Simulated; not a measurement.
# TiN (quartet): PBE, BLYP, r2SCAN, B97M-V, PBE0, B3LYP over vertical spin and charge gaps, def2-QZVPP, part 2 of 3

Gaussian basis; def2-QZVPP, all electrons in the functionals.

### Step 14. r2SCAN, charge 0, sextet

Contents of in.yaml:

```yaml
crystal:
  periodic: [false, false, false]
  atoms:
    - {symbol: Ti, position_ang: [0.000000, 0.000000, 0.000000]}
    - {symbol: N, position_ang: [0.000000, 0.000000, 1.646400]}
basis:
  gaussian: {orbitals: "def2-QZVPP.json"}
magnetization: {spin_polarized: true, initial_magnetization: 5}
hamiltonian: {xc: {name: r2SCAN}}
```

Run with:

```
$ dft run in.yaml --threads 2 --pin off --events-out ev --progress --plain --max-ram 23808MiB --backend cuda --devices 0, --max-vram 18GiB
```

What it wrote, cut to the lines that bear on the results:

```text
Functional definition: r2SCAN
  name "r2SCAN"
  cite "Furness, Kaplan, Ning, Perdew & Sun, J. Phys. Chem. Lett. 11, 8208 (2020) doi:10.1021/acs.jpclett.0c02405"
  cite "Furness, Kaplan, Ning, Perdew & Sun, J. Phys. Chem. Lett. 11, 9248 (2020) doi:10.1021/acs.jpclett.0c03077"
  parent r2scan
[...]
639 factors; their error is unknown
[...]
mean field -24597.48548282 eV, -903.9409187193 hartree, gradient 6.0e-6 eV, S^2 8.755995; 11 other end points of the search recorded, 0 dependent functions left out
reference -24597.48550714 eV, -903.9409196127 hartree; 17, 12 occupied and 133, 138 virtual orbitals, 639 factors
Total energy: -24597.48550714 eV, -903.9409196127 hartree
```

Wall time 12 s (1 × H100 (card shared with other runs) with 2 threads of AMD EPYC 7R13, shared host); peak host memory 0.85 GiB.

From the report: ⟨S²⟩ of the determinant 8.756 (pure sextet: 8.75).

From charge 0, quartet: +70.3 kcal/mol.

### Step 15. r2SCAN, charge 1, triplet

in.yaml, as its differences from that of step 14:

```diff
@@ -7,3 +7,4 @@
   gaussian: {orbitals: "def2-QZVPP.json"}
-magnetization: {spin_polarized: true, initial_magnetization: 5}
+total_charge: 1
+magnetization: {spin_polarized: true, initial_magnetization: 2}
 hamiltonian: {xc: {name: r2SCAN}}
```

The command is unchanged.

What it wrote, cut to the lines that bear on the results:

```text
Functional definition: r2SCAN
  name "r2SCAN"
  cite "Furness, Kaplan, Ning, Perdew & Sun, J. Phys. Chem. Lett. 11, 8208 (2020) doi:10.1021/acs.jpclett.0c02405"
  cite "Furness, Kaplan, Ning, Perdew & Sun, J. Phys. Chem. Lett. 11, 9248 (2020) doi:10.1021/acs.jpclett.0c03077"
  parent r2scan
[...]
639 factors; their error is unknown
[...]
mean field -24593.71335649 eV, -903.8022956332 hartree, gradient 8.2e-6 eV, S^2 2.009276; 6 other end points of the search recorded, 0 dependent functions left out
reference -24593.71336836 eV, -903.8022960697 hartree; 15, 13 occupied and 135, 137 virtual orbitals, 639 factors
Total energy: -24593.71336836 eV, -903.8022960697 hartree
```

Wall time 3.8 s (1 × H100 (card shared with other runs) with 2 threads of AMD EPYC 7R13, shared host); peak host memory 0.84 GiB.

From the report: ⟨S²⟩ of the determinant 2.009 (pure triplet: 2.00).

From charge 0, quartet: +157.3 kcal/mol.

### Step 16. r2SCAN, charge 1, quintet

in.yaml, as its differences from that of step 15:

```diff
@@ -8,3 +8,3 @@
 total_charge: 1
-magnetization: {spin_polarized: true, initial_magnetization: 2}
+magnetization: {spin_polarized: true, initial_magnetization: 4}
 hamiltonian: {xc: {name: r2SCAN}}
```

The command is unchanged.

What it wrote, cut to the lines that bear on the results:

```text
Functional definition: r2SCAN
  name "r2SCAN"
  cite "Furness, Kaplan, Ning, Perdew & Sun, J. Phys. Chem. Lett. 11, 8208 (2020) doi:10.1021/acs.jpclett.0c02405"
  cite "Furness, Kaplan, Ning, Perdew & Sun, J. Phys. Chem. Lett. 11, 9248 (2020) doi:10.1021/acs.jpclett.0c03077"
  parent r2scan
[...]
639 factors; their error is unknown
[...]
mean field -24591.09962498 eV, -903.7062427720 hartree, gradient 9.7e-6 eV, S^2 6.005932; 18 other end points of the search recorded, 0 dependent functions left out
reference -24591.09964166 eV, -903.7062433849 hartree; 16, 12 occupied and 134, 138 virtual orbitals, 639 factors
Total energy: -24591.09964166 eV, -903.7062433849 hartree
```

It took 22 s on 1 × H100 (card shared with other runs) with 2 threads of AMD EPYC 7R13, shared host; peak host memory 0.84 GiB.

From the report: ⟨S²⟩ of the determinant 6.006 (pure quintet: 6.00).

From charge 0, quartet: +217.6 kcal/mol.

### Step 17. B97M-V, charge 0, quartet

Contents of in.yaml:

```yaml
crystal:
  periodic: [false, false, false]
  atoms:
    - {symbol: Ti, position_ang: [0.000000, 0.000000, 0.000000]}
    - {symbol: N, position_ang: [0.000000, 0.000000, 1.646400]}
basis:
  gaussian: {orbitals: "def2-QZVPP.json"}
magnetization: {spin_polarized: true, initial_magnetization: 3}
hamiltonian: {xc: {name: B97M-V}}
```

The command is unchanged.

What it wrote, cut to the lines that bear on the results:

```text
Functional definition: B97M-V
  name "B97M-V"
  cite "Mardirossian & Head-Gordon, J. Chem. Phys. 142, 074111 (2015) doi:10.1063/1.4907719"
  cite "Becke, J. Chem. Phys. 107, 8554 (1997) doi:10.1063/1.475007"
  cite "Vydrov & Van Voorhis, J. Chem. Phys. 133, 244103 (2010) doi:10.1063/1.3521275"
  # Of w^i u^j: cxij and so on, Table III.
[...]
  gx(w, u) = cx00 + cx01*u + cx02*u^2 + (cx10 + cx11*u)*w
[...]
  gos(w, u) = cos00 + cos01*u + cos03*u^3 + cos10*w + cos32*w^3*u^2
[...]
      + integral(e_c_pw_mod_opposite_spin*gos(b97_w_opposite, b97_u_opposite)) + vv10(b, c)
639 factors; their error is unknown
[...]
mean field -24595.93267074 eV, -903.8838539278 hartree, gradient 5.3e-6 eV, S^2 3.763850; 10 other end points of the search recorded, 0 dependent functions left out
reference -24595.93273205 eV, -903.8838561809 hartree; 16, 13 occupied and 134, 137 virtual orbitals, 639 factors
Total energy: -24595.93273205 eV, -903.8838561809 hartree
```

Run time: 31 s. Hardware: 1 × H100 (card shared with other runs) with 2 threads of AMD EPYC 7R13, shared host; peak host memory 0.92 GiB.

From the report: ⟨S²⟩ of the determinant 3.764 (pure quartet: 3.75).

### Step 18. B97M-V, charge 0, doublet

in.yaml, as its differences from that of step 17:

```diff
@@ -7,3 +7,3 @@
   gaussian: {orbitals: "def2-QZVPP.json"}
-magnetization: {spin_polarized: true, initial_magnetization: 3}
+magnetization: {spin_polarized: true, initial_magnetization: 1}
 hamiltonian: {xc: {name: B97M-V}}
```

Same command.

What it wrote, cut to the lines that bear on the results:

```text
Functional definition: B97M-V
  name "B97M-V"
  cite "Mardirossian & Head-Gordon, J. Chem. Phys. 142, 074111 (2015) doi:10.1063/1.4907719"
  cite "Becke, J. Chem. Phys. 107, 8554 (1997) doi:10.1063/1.475007"
  cite "Vydrov & Van Voorhis, J. Chem. Phys. 133, 244103 (2010) doi:10.1063/1.3521275"
  # Of w^i u^j: cxij and so on, Table III.
[...]
  gx(w, u) = cx00 + cx01*u + cx02*u^2 + (cx10 + cx11*u)*w
[...]
  gos(w, u) = cos00 + cos01*u + cos03*u^3 + cos10*w + cos32*w^3*u^2
[...]
      + integral(e_c_pw_mod_opposite_spin*gos(b97_w_opposite, b97_u_opposite)) + vv10(b, c)
639 factors; their error is unknown
[...]
mean field -24596.90028069 eV, -903.9194129376 hartree, gradient 1.5e-5 eV, S^2 0.784176; 10 other end points of the search recorded, 0 dependent functions left out
reference -24596.90034428 eV, -903.9194152745 hartree; 15, 14 occupied and 135, 136 virtual orbitals, 639 factors
Total energy: -24596.90034428 eV, -903.9194152745 hartree
```

Run time: 26 s. Hardware: 1 × H100 (card shared with other runs) with 2 threads of AMD EPYC 7R13, shared host; peak host memory 0.9 GiB.

From the report: ⟨S²⟩ of the determinant 0.784 (pure doublet: 0.75).

From charge 0, quartet: -22.3 kcal/mol.

### Step 19. B97M-V, charge 0, sextet

in.yaml, as its differences from that of step 18:

```diff
@@ -7,3 +7,3 @@
   gaussian: {orbitals: "def2-QZVPP.json"}
-magnetization: {spin_polarized: true, initial_magnetization: 1}
+magnetization: {spin_polarized: true, initial_magnetization: 5}
 hamiltonian: {xc: {name: B97M-V}}
```

The command is unchanged.

What it wrote, cut to the lines that bear on the results:

```text
Functional definition: B97M-V
  name "B97M-V"
  cite "Mardirossian & Head-Gordon, J. Chem. Phys. 142, 074111 (2015) doi:10.1063/1.4907719"
  cite "Becke, J. Chem. Phys. 107, 8554 (1997) doi:10.1063/1.475007"
  cite "Vydrov & Van Voorhis, J. Chem. Phys. 133, 244103 (2010) doi:10.1063/1.3521275"
  # Of w^i u^j: cxij and so on, Table III.
[...]
  gx(w, u) = cx00 + cx01*u + cx02*u^2 + (cx10 + cx11*u)*w
[...]
  gos(w, u) = cos00 + cos01*u + cos03*u^3 + cos10*w + cos32*w^3*u^2
[...]
      + integral(e_c_pw_mod_opposite_spin*gos(b97_w_opposite, b97_u_opposite)) + vv10(b, c)
639 factors; their error is unknown
[...]
mean field -24592.91427759 eV, -903.7729300254 hartree, gradient 6.1e-6 eV, S^2 8.756415; 24 other end points of the search recorded, 0 dependent functions left out
reference -24592.91434512 eV, -903.7729325073 hartree; 17, 12 occupied and 133, 138 virtual orbitals, 639 factors
Total energy: -24592.91434512 eV, -903.7729325073 hartree
```

It took 14 s on 1 × H100 (card shared with other runs) with 2 threads of AMD EPYC 7R13, shared host; peak host memory 0.92 GiB.

From the report: ⟨S²⟩ of the determinant 8.756 (pure sextet: 8.75).

From charge 0, quartet: +69.6 kcal/mol.

### Step 20. B97M-V, charge 1, triplet

in.yaml, as its differences from that of step 19:

```diff
@@ -7,3 +7,4 @@
   gaussian: {orbitals: "def2-QZVPP.json"}
-magnetization: {spin_polarized: true, initial_magnetization: 5}
+total_charge: 1
+magnetization: {spin_polarized: true, initial_magnetization: 2}
 hamiltonian: {xc: {name: B97M-V}}
```

The command is unchanged.

What it wrote, cut to the lines that bear on the results:

```text
Functional definition: B97M-V
  name "B97M-V"
  cite "Mardirossian & Head-Gordon, J. Chem. Phys. 142, 074111 (2015) doi:10.1063/1.4907719"
  cite "Becke, J. Chem. Phys. 107, 8554 (1997) doi:10.1063/1.475007"
  cite "Vydrov & Van Voorhis, J. Chem. Phys. 133, 244103 (2010) doi:10.1063/1.3521275"
  # Of w^i u^j: cxij and so on, Table III.
[...]
  gx(w, u) = cx00 + cx01*u + cx02*u^2 + (cx10 + cx11*u)*w
[...]
  gos(w, u) = cos00 + cos01*u + cos03*u^3 + cos10*w + cos32*w^3*u^2
[...]
      + integral(e_c_pw_mod_opposite_spin*gos(b97_w_opposite, b97_u_opposite)) + vv10(b, c)
639 factors; their error is unknown
[...]
mean field -24589.08810956 eV, -903.6323209438 hartree, gradient 1.3e-5 eV, S^2 2.006275; 8 other end points of the search recorded, 0 dependent functions left out
reference -24589.08815859 eV, -903.6323227455 hartree; 15, 13 occupied and 135, 137 virtual orbitals, 639 factors
Total energy: -24589.08815859 eV, -903.6323227455 hartree
```

Wall time 9 s (1 × H100 (card shared with other runs) with 2 threads of AMD EPYC 7R13, shared host); peak host memory 0.92 GiB.

From the report: ⟨S²⟩ of the determinant 2.006 (pure triplet: 2.00).

From charge 0, quartet: +157.8 kcal/mol.

### Step 21. B97M-V, charge 1, quintet

in.yaml, as its differences from that of step 20:

```diff
@@ -8,3 +8,3 @@
 total_charge: 1
-magnetization: {spin_polarized: true, initial_magnetization: 2}
+magnetization: {spin_polarized: true, initial_magnetization: 4}
 hamiltonian: {xc: {name: B97M-V}}
```

Launched as before.

What it wrote, cut to the lines that bear on the results:

```text
Functional definition: B97M-V
  name "B97M-V"
  cite "Mardirossian & Head-Gordon, J. Chem. Phys. 142, 074111 (2015) doi:10.1063/1.4907719"
  cite "Becke, J. Chem. Phys. 107, 8554 (1997) doi:10.1063/1.475007"
  cite "Vydrov & Van Voorhis, J. Chem. Phys. 133, 244103 (2010) doi:10.1063/1.3521275"
  # Of w^i u^j: cxij and so on, Table III.
[...]
  gx(w, u) = cx00 + cx01*u + cx02*u^2 + (cx10 + cx11*u)*w
[...]
  gos(w, u) = cos00 + cos01*u + cos03*u^3 + cos10*w + cos32*w^3*u^2
[...]
      + integral(e_c_pw_mod_opposite_spin*gos(b97_w_opposite, b97_u_opposite)) + vv10(b, c)
639 factors; their error is unknown
[...]
mean field -24586.47501266 eV, -903.5362914040 hartree, gradient 5.9e-6 eV, S^2 6.005610; 15 other end points of the search recorded, 0 dependent functions left out
reference -24586.47507108 eV, -903.5362935509 hartree; 16, 12 occupied and 134, 138 virtual orbitals, 639 factors
Total energy: -24586.47507108 eV, -903.5362935509 hartree
```

Wall time 30 s (1 × H100 (card shared with other runs) with 2 threads of AMD EPYC 7R13, shared host); peak host memory 0.92 GiB.

From the report: ⟨S²⟩ of the determinant 6.006 (pure quintet: 6.00).

From charge 0, quartet: +218.1 kcal/mol.

### Step 22. PBE0, charge 0, quartet

Contents of in.yaml:

```yaml
crystal:
  periodic: [false, false, false]
  atoms:
    - {symbol: Ti, position_ang: [0.000000, 0.000000, 0.000000]}
    - {symbol: N, position_ang: [0.000000, 0.000000, 1.646400]}
basis:
  gaussian: {orbitals: "def2-QZVPP.json"}
magnetization: {spin_polarized: true, initial_magnetization: 3}
hamiltonian: {xc: {name: PBE0}}
output: {orbitals: {seedname: orbitals}}
```

The command is unchanged.

What it wrote, cut to the lines that bear on the results:

```text
Functional definition: PBE0
  name "PBE0"
  cite "Adamo & Barone, J. Chem. Phys. 110, 6158 (1999) doi:10.1063/1.478522"
  cite "Perdew, Burke & Ernzerhof, Phys. Rev. Lett. 77, 3865 (1996) doi:10.1103/PhysRevLett.77.3865"
  parent pbe
[...]
718 factors; their error is unknown
[...]
mean field -24594.71784963 eV, -903.8392100754 hartree, gradient 5.8e-6 eV, S^2 3.758425; 3 other end points of the search recorded, 0 dependent functions left out
reference -24594.71788268 eV, -903.8392112900 hartree; 16, 13 occupied and 134, 137 virtual orbitals, 718 factors
Total energy: -24594.71788268 eV, -903.8392112900 hartree
```

It took 5 s on 1 × H100 (card shared with other runs) with 2 threads of AMD EPYC 7R13, shared host; peak host memory 0.83 GiB.

From the report: ⟨S²⟩ of the determinant 3.758 (pure quartet: 3.75).

### Step 23. PBE0, charge 0, doublet

in.yaml, as its differences from that of step 22:

```diff
@@ -7,3 +7,3 @@
   gaussian: {orbitals: "def2-QZVPP.json"}
-magnetization: {spin_polarized: true, initial_magnetization: 3}
+magnetization: {spin_polarized: true, initial_magnetization: 1}
 hamiltonian: {xc: {name: PBE0}}
```

Same command.

What it wrote, cut to the lines that bear on the results:

```text
Functional definition: PBE0
  name "PBE0"
  cite "Adamo & Barone, J. Chem. Phys. 110, 6158 (1999) doi:10.1063/1.478522"
  cite "Perdew, Burke & Ernzerhof, Phys. Rev. Lett. 77, 3865 (1996) doi:10.1103/PhysRevLett.77.3865"
  parent pbe
[...]
718 factors; their error is unknown
[...]
mean field -24595.76329729 eV, -903.8776295681 hartree, gradient 6.8e-6 eV, S^2 0.782458; 6 other end points of the search recorded, 0 dependent functions left out
reference -24595.76333044 eV, -903.8776307866 hartree; 15, 14 occupied and 135, 136 virtual orbitals, 718 factors
Total energy: -24595.76333044 eV, -903.8776307866 hartree
```

Run time: 7 s. Hardware: 1 × H100 (card shared with other runs) with 2 threads of AMD EPYC 7R13, shared host; peak host memory 0.82 GiB.

From the report: ⟨S²⟩ of the determinant 0.782 (pure doublet: 0.75).

From charge 0, quartet: -24.1 kcal/mol.

### Step 24. PBE0, charge 0, sextet

in.yaml, as its differences from that of step 23:

```diff
@@ -7,3 +7,3 @@
   gaussian: {orbitals: "def2-QZVPP.json"}
-magnetization: {spin_polarized: true, initial_magnetization: 1}
+magnetization: {spin_polarized: true, initial_magnetization: 5}
 hamiltonian: {xc: {name: PBE0}}
```

Same command.

What it wrote, cut to the lines that bear on the results:

```text
Functional definition: PBE0
  name "PBE0"
  cite "Adamo & Barone, J. Chem. Phys. 110, 6158 (1999) doi:10.1063/1.478522"
  cite "Perdew, Burke & Ernzerhof, Phys. Rev. Lett. 77, 3865 (1996) doi:10.1103/PhysRevLett.77.3865"
  parent pbe
[...]
718 factors; their error is unknown
[...]
mean field -24591.87727566 eV, -903.7348209075 hartree, gradient 6.7e-6 eV, S^2 8.754214; 6 other end points of the search recorded, 0 dependent functions left out
reference -24591.87731092 eV, -903.7348222032 hartree; 17, 12 occupied and 133, 138 virtual orbitals, 718 factors
Total energy: -24591.87731092 eV, -903.7348222032 hartree
```

Wall time 2.5 s (1 × H100 (card shared with other runs) with 2 threads of AMD EPYC 7R13, shared host); peak host memory 0.82 GiB.

From the report: ⟨S²⟩ of the determinant 8.754 (pure sextet: 8.75).

From charge 0, quartet: +65.5 kcal/mol.

(Continued in part 3 of 3.)
